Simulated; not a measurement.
# SiGeHO+ (triplet): correlated methods under varied settings, part 2 of 2

Gaussian basis; the settings change from run to run.

## (8) CCSD/cc-pVDZ

Contents of in.yaml:

```yaml
crystal:
  periodic: [false, false, false]
  atoms:
    - {symbol: Ge, position_ang: [0.000006, -0.164187, 2.570072]}
    - {symbol: Si, position_ang: [-0.000013, -0.261137, 0.376882]}
    - {symbol: O, position_ang: [0.000021, -0.217096, -1.257726]}
    - {symbol: H, position_ang: [-0.000014, 0.642420, -1.689228]}
basis:
  gaussian: {orbitals: cc-pVDZ}
total_charge: 1
magnetization: {spin_polarized: true, initial_magnetization: 2}
hamiltonian: {xc: {name: PBE0}}
correlation: {method: ccsd, electrons: valence}
accuracy: high
```

Launch:

```console
dft run in.yaml --threads 1 --pin off --events-out ev --progress --plain --max-ram 2393MiB
```

The log of the run:

```text
Functional definition: PBE0
  name "PBE0"
  cite "Adamo & Barone, J. Chem. Phys. 110, 6158 (1999) doi:10.1063/1.478522"
  cite "Perdew, Burke & Ernzerhof, Phys. Rev. Lett. 77, 3865 (1996) doi:10.1103/PhysRevLett.77.3865"
  parent pbe
  parameter a = 0.25
  parameter kappa = 0.804
  parameter beta = 0.06672455060314922
  exchange = (1 - a)*pbe_x(kappa = kappa, mu = beta*pi^2/3) + a*exact_x
  correlation = pbe_c(beta = beta)
1261 factors; integrals over basis functions are off by at most 4.4e-9 eV
mean field evaluation 1: about -66420.8873 eV, gradient 6.1e1 eV
mean field evaluation 2: about -66421.0002 eV, gradient 6.1e1 eV
mean field evaluation 4: about -66433.3020 eV, gradient 1.7e1 eV
mean field evaluation 8: about -66436.8020 eV, gradient 3.7e-1 eV
mean field evaluation 16: about -66436.8235 eV, gradient 4.0e-3 eV
mean field evaluation 32: about -66343.5642 eV, gradient 6.3e1 eV
mean field -66436.82351798 eV, -2441.5082317893 hartree, gradient 8.2e-8 eV, S^2 2.009131; 0 other end points of the search recorded, 0 dependent functions left out
15 core orbitals not correlated: weight in the atoms' cores, before any rotation towards them, 1.000 or more for the frozen orbitals, at most 0.000 for the correlated occupied ones
reference -66379.63056546 eV, -2439.4064295510 hartree; 13, 11 occupied and 36, 38 virtual orbitals, 1261 factors
second order -9.52640761 eV of doubles, -0.40863443 eV of singles
cycle   1  -9.63136625 eV  change    2.9e-1 eV  update   1.2e-1
cycle   2  -9.97134757 eV  change   -3.4e-1 eV  update   5.2e-2
cycle   3  -10.07189664 eV  change   -1.0e-1 eV  update   1.5e-2
cycle   4  -10.07758732 eV  change   -5.7e-3 eV  update   5.6e-3
cycle   5  -10.07681914 eV  change    7.7e-4 eV  update   2.8e-3
cycle   6  -10.07729099 eV  change   -4.7e-4 eV  update   1.5e-3
cycle   7  -10.07702587 eV  change    2.7e-4 eV  update   7.1e-4
cycle   8  -10.07692862 eV  change    9.7e-5 eV  update   2.9e-4
cycle   9  -10.07709727 eV  change   -1.7e-4 eV  update   1.5e-4
cycle  10  -10.07707596 eV  change    2.1e-5 eV  update   8.1e-5
cycle  11  -10.07706516 eV  change    1.1e-5 eV  update   4.4e-5
cycle  12  -10.07707444 eV  change   -9.3e-6 eV  update   2.1e-5
cycle  13  -10.07707303 eV  change    1.4e-6 eV  update   9.5e-6
cycle  14  -10.07707542 eV  change   -2.4e-6 eV  update   4.1e-6
cycle  15  -10.07707711 eV  change   -1.7e-6 eV  update   1.9e-6
cycle  16  -10.07707603 eV  change    1.1e-6 eV  update   1.1e-6
cycle  17  -10.07707623 eV  change   -2.0e-7 eV  update   5.1e-7
cycle  18  -10.07707615 eV  change    7.5e-8 eV  update   2.6e-7
cycle  19  -10.07707614 eV  change    1.8e-8 eV  update   1.2e-7
cycle  20  -10.07707615 eV  change   -1.4e-8 eV  update   6.5e-8
cycle  21  -10.07707616 eV  change   -1.2e-8 eV  update   4.3e-8
cycle  22  -10.07707601 eV  change    1.5e-7 eV  update   9.3e-8
cycle  23  -10.07707604 eV  change   -3.1e-8 eV  update   3.7e-8
cycle  24  -10.07707603 eV  change    1.4e-8 eV  update   1.5e-8
cycle  25  -10.07707604 eV  change   -9.1e-9 eV  update   7.4e-9
cycle  26  -10.07707604 eV  change   7.8e-10 eV  update   3.4e-9
cycle  27  -10.07707604 eV  change  -3.4e-10 eV  update   1.9e-9
Total energy: -66389.70764150 eV, -2439.7767552650 hartree
```

It took 23 s on 1 thread of Arm Neoverse V1, shared host; peak memory 0.33 GiB.

From the report: ⟨S²⟩ of the determinant 2.009 (pure triplet: 2.00); correlation -10.0771 eV; T1 0.011; largest double amplitude 0.07. The orbitals are Kohn-Sham ones, so correlation energy and T1 don't compare with those on Hartree-Fock orbitals.

## (9) CASCI(4,3)/STO-3G

Contents of in.yaml:

```yaml
crystal:
  periodic: [false, false, false]
  atoms:
    - {symbol: Ge, position_ang: [0.000006, -0.164187, 2.570072]}
    - {symbol: Si, position_ang: [-0.000013, -0.261137, 0.376882]}
    - {symbol: O, position_ang: [0.000021, -0.217096, -1.257726]}
    - {symbol: H, position_ang: [-0.000014, 0.642420, -1.689228]}
basis:
  gaussian: {orbitals: STO-3G}
total_charge: 1
magnetization: {spin_polarized: false, initial_magnetization: 2}
correlation: {active_space: {window: {electrons: 4, orbitals: 3}, fixed_orbitals: true, states: [{multiplicity: 3, weights: [1, 1, 1]}], root: 2}}
```

Launched as before.

The log of the run:

```text
Functional definition: HF
  name "HF"
  cite "Fock, Z. Phys. 61, 126 (1930) doi:10.1007/BF01340294"
  parent pbe
  exchange = exact_x
  correlation = 0
473 factors; integrals over basis functions are off by at most 6.6e-8 eV
mean field evaluation 1: about -65615.8242 eV, gradient 3.3e1 eV
mean field evaluation 2: about -65615.8627 eV, gradient 3.3e1 eV
mean field evaluation 4: about -65620.2240 eV, gradient 4.8e0 eV
mean field evaluation 8: about -65620.4230 eV, gradient 3.4e-1 eV
mean field evaluation 16: about -65620.4613 eV, gradient 2.2e-6 eV
mean field evaluation 32: about -65620.3761 eV, gradient 4.7e-1 eV
mean field evaluation 64: about -65620.4613 eV, gradient 2.3e-4 eV
mean field -65620.46126594 eV, -2411.5074723770 hartree, gradient 3.0e-6 eV, S^2 2.000000; 6 other end points of the search recorded, 0 dependent functions left out
reference -65620.46126594 eV, -2411.5074723770 hartree; 28, 26 occupied and 5, 7 virtual orbitals, 473 factors
state -65620.46126594 eV, -2411.5074723770 hartree
state -65616.56729593 eV, -2411.3643716185 hartree
state -65616.33459006 eV, -2411.3558198356 hartree
Total energy: -65616.33459006 eV, -2411.3558198356 hartree
```

Run time: 0.78 s. Hardware: 1 thread of Arm Neoverse V1, shared host.

From the report: 9 determinants; active occupations (of the averaged states) 1.33, 1.33, 1.33.

## (10) CCSD(T) on UHF/cc-pVDZ

Contents of in.yaml:

```yaml
crystal:
  periodic: [false, false, false]
  atoms:
    - {symbol: Ge, position_ang: [0.000006, -0.164187, 2.570072]}
    - {symbol: Si, position_ang: [-0.000013, -0.261137, 0.376882]}
    - {symbol: O, position_ang: [0.000021, -0.217096, -1.257726]}
    - {symbol: H, position_ang: [-0.000014, 0.642420, -1.689228]}
basis:
  gaussian: {orbitals: cc-pVDZ}
total_charge: 1
magnetization: {spin_polarized: true, initial_magnetization: 2}
correlation: {method: ccsd_t, electrons: outside_noble_gas}
scf: {lower_state_search: off}
output: {forces: true}
```

Launched as before.

The log of the run:

```text
Functional definition: HF
  name "HF"
  cite "Fock, Z. Phys. 61, 126 (1930) doi:10.1007/BF01340294"
  parent pbe
  exchange = exact_x
  correlation = 0
these checks for a lower state are left out or cut short: starts, cluster_reference, orbital_swaps, neighbouring_geometries, increment
685 factors; integrals over basis functions are off by at most 1.2e-3 eV
mean field evaluation 1: about -66371.6826 eV, gradient 4.3e1 eV
mean field evaluation 2: about -66371.7230 eV, gradient 4.3e1 eV
mean field evaluation 4: about -66380.0654 eV, gradient 3.3e0 eV
mean field evaluation 8: about -66380.2064 eV, gradient 3.0e-1 eV
mean field evaluation 16: about -66380.2140 eV, gradient 1.8e-6 eV
mean field -66380.21401922 eV, -2439.4278710813 hartree, gradient 1.8e-6 eV, S^2 2.047557; 0 other end points of the search recorded, 0 dependent functions left out
20 core orbitals not correlated: weight in the atoms' cores, before any rotation towards them, 1.000 or more for the frozen orbitals, at most 0.000 for the correlated occupied ones
reference -66380.21401922 eV, -2439.4278710813 hartree; 8, 6 occupied and 36, 38 virtual orbitals, 685 factors
second order -8.39618039 eV of doubles, -0.00000000 eV of singles
cycle   1  -8.71114900 eV  change   -3.1e-1 eV  update   1.0e-1
cycle   2  -9.01757717 eV  change   -3.1e-1 eV  update   4.0e-2
cycle   3  -9.13343568 eV  change   -1.2e-1 eV  update   2.7e-2
cycle   4  -9.13664093 eV  change   -3.2e-3 eV  update   1.0e-2
cycle   5  -9.13758932 eV  change   -9.5e-4 eV  update   5.4e-3
cycle   6  -9.14010078 eV  change   -2.5e-3 eV  update   2.3e-3
cycle   7  -9.14003704 eV  change    6.4e-5 eV  update   1.1e-3
cycle   8  -9.14004314 eV  change   -6.1e-6 eV  update   5.9e-4
cycle   9  -9.14041306 eV  change   -3.7e-4 eV  update   3.3e-4
cycle  10  -9.14025636 eV  change    1.6e-4 eV  update   1.8e-4
cycle  11  -9.14028220 eV  change   -2.6e-5 eV  update   8.8e-5
cycle  12  -9.14030155 eV  change   -1.9e-5 eV  update   3.9e-5
cycle  13  -9.14030620 eV  change   -4.6e-6 eV  update   1.7e-5
cycle  14  -9.14031262 eV  change   -6.4e-6 eV  update   9.1e-6
cycle  15  -9.14031329 eV  change   -6.7e-7 eV  update   3.9e-6
cycle  16  -9.14031164 eV  change    1.7e-6 eV  update   1.9e-6
cycle  17  -9.14031122 eV  change    4.2e-7 eV  update   7.7e-7
perturbative correction -0.32909452 eV, -0.0120940005 hartree
the calculation of the forces begins
Total energy: -66389.68342496 eV, -2439.7758653235 hartree
Atom 0 at     0.000006    -0.164187     2.570072 Å, force     0.000016     0.082630     2.500066 eV/Å
Atom 1 at    -0.000013    -0.261137     0.376882 Å, force    -0.000003    -0.189612    -2.402260 eV/Å
Atom 2 at     0.000021    -0.217096    -1.257726 Å, force     0.000007    -0.491500     0.472248 eV/Å
Atom 3 at    -0.000014     0.642420    -1.689228 Å, force    -0.000019     0.598482    -0.570054 eV/Å
Dipole moment:    -0.000019     0.301552    -0.351776 e Å
Checks for a lower state left out: starts, cluster_reference, orbital_swaps, neighbouring_geometries, increment
```

Run time: 9 s. Hardware: 1 thread of Arm Neoverse V1, shared host.

From the report: ⟨S²⟩ of the determinant 2.048 (pure triplet: 2.00); correlation -9.4694 eV; T1 0.027; largest double amplitude 0.07.

## (11) All runs side by side

Where basis and cores are those of an earlier UCCSDT(Q)/cc-pVDZ run (-66389.7642 eV), and the records show the same count of frozen orbitals and kind of state, the miss against it is given; a blank cell means that this couldn't be shown.

```csv
level,correlated,functions,energy (eV),from UCCSDT(Q) (meV),time
HF (UHF)/cc-pVDZ,,64,-66380.2112,9553.0,3.4 s
CCSDT(Q)/B on ROHF/STO-3G,outside noble gas,33,-65624.4706,,6 s
MP2 on ROHF/cc-pVDZ,outside noble gas,64,-66388.6463,1117.9,5.5 s
CCSD(T) on UHF/STO-3G,outside noble gas,33,-65624.3981,,0.99 s
MP2 on ROHF/cc-pVDZ (relativity set),outside noble gas,64,-66870.5492,,6 s
HF (ROHF)/def2-SVP,,69,-66369.4536,,2.2 s
CCSD/cc-pVDZ (on PBE0 orbitals),valence,64,-66389.7076,,23 s
"CASCI(4,3)/STO-3G (excited root 2 of an average)",,33,-65616.3346,,0.78 s
CCSD(T) on UHF/cc-pVDZ,outside noble gas,64,-66389.6834,80.8,9 s
```

## (12) What came out

The summary covers parts 1 to 2.

```
quantity                                                     value
    runs                                                         9
quickest  CASCI(4,3)/STO-3G (excited root 2 of an average), 0.78 s
 slowest                     CCSD/cc-pVDZ (on PBE0 orbitals), 23 s
```

Total energies in different bases, with other cores or another treatment of relativity can't be set against each other. «valence» and «outside noble gas» are the program's key words; the logs give how many orbitals each freezes, and for Ga to Kr the 3d shell needn't follow the word's plain sense. CCSD/cc-pVDZ (on PBE0 orbitals) took 29 times as long as CASCI(4,3)/STO-3G (excited root 2 of an average); the jobs differ in more than the method. Among the correlated runs with a miss given, it spans +81 to +1118 meV. Hartree-Fock, CASSCF and CASCI lack dynamic correlation by design.
